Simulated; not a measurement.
# CoIr: equation of state with PBEsol

CoIr:

```
CELL_PARAMETERS angstrom
1.32421 0.76453 4.16478
-1.32421 0.76453 4.16478
0.00000 -1.52907 4.16478
ATOMIC_POSITIONS crystal
Ir 0.50000 0.50000 0.50000
Co 0.00000 0.00000 0.00000
```

The cell comes from a database or a generator and needn't be the stable form of this composition.

| Item | Value |
| --- | --- |
| Program | unnamed code |
| Task | equation of state |
| Functional | PBEsol |
| Potentials or basis | all-electron LAPW, scalar-relativistic |
| Basis error allowed | 0.0005 eV/atom |
| k mesh | 12 × 12 × 12 |
| Occupations | fermi-dirac, width 0.05 eV |
| Spin | collinear spin, ferromagnetic start |
| Starting moments | [0.6, 2.0] μB |

```json
{
  "Equilibrium volume": "12.42 Å³/atom",
  "Bulk modulus at fixed shape and positions": "291 GPa",
  "Pressure derivative of the bulk modulus": "5.3"
}
```

Energy against volume, from the lowest point:
```tsv
volume (Å³/atom)	energy (meV/atom)
11.890	22.29
12.143	5.74
12.396	0.00
12.649	3.76
12.902	15.84
13.155	35.26
13.408	61.18
```

All runs of the series together: 12 min on 2 threads of Arm Neoverse V1, on a shared host.

Caveat: the cell was scaled at fixed shape and fractional positions, which overstates the stiffness of a crystal with free parameters, most of all of layers and chains. Spin-orbit coupling is left out, which matters for the levels of Ir.
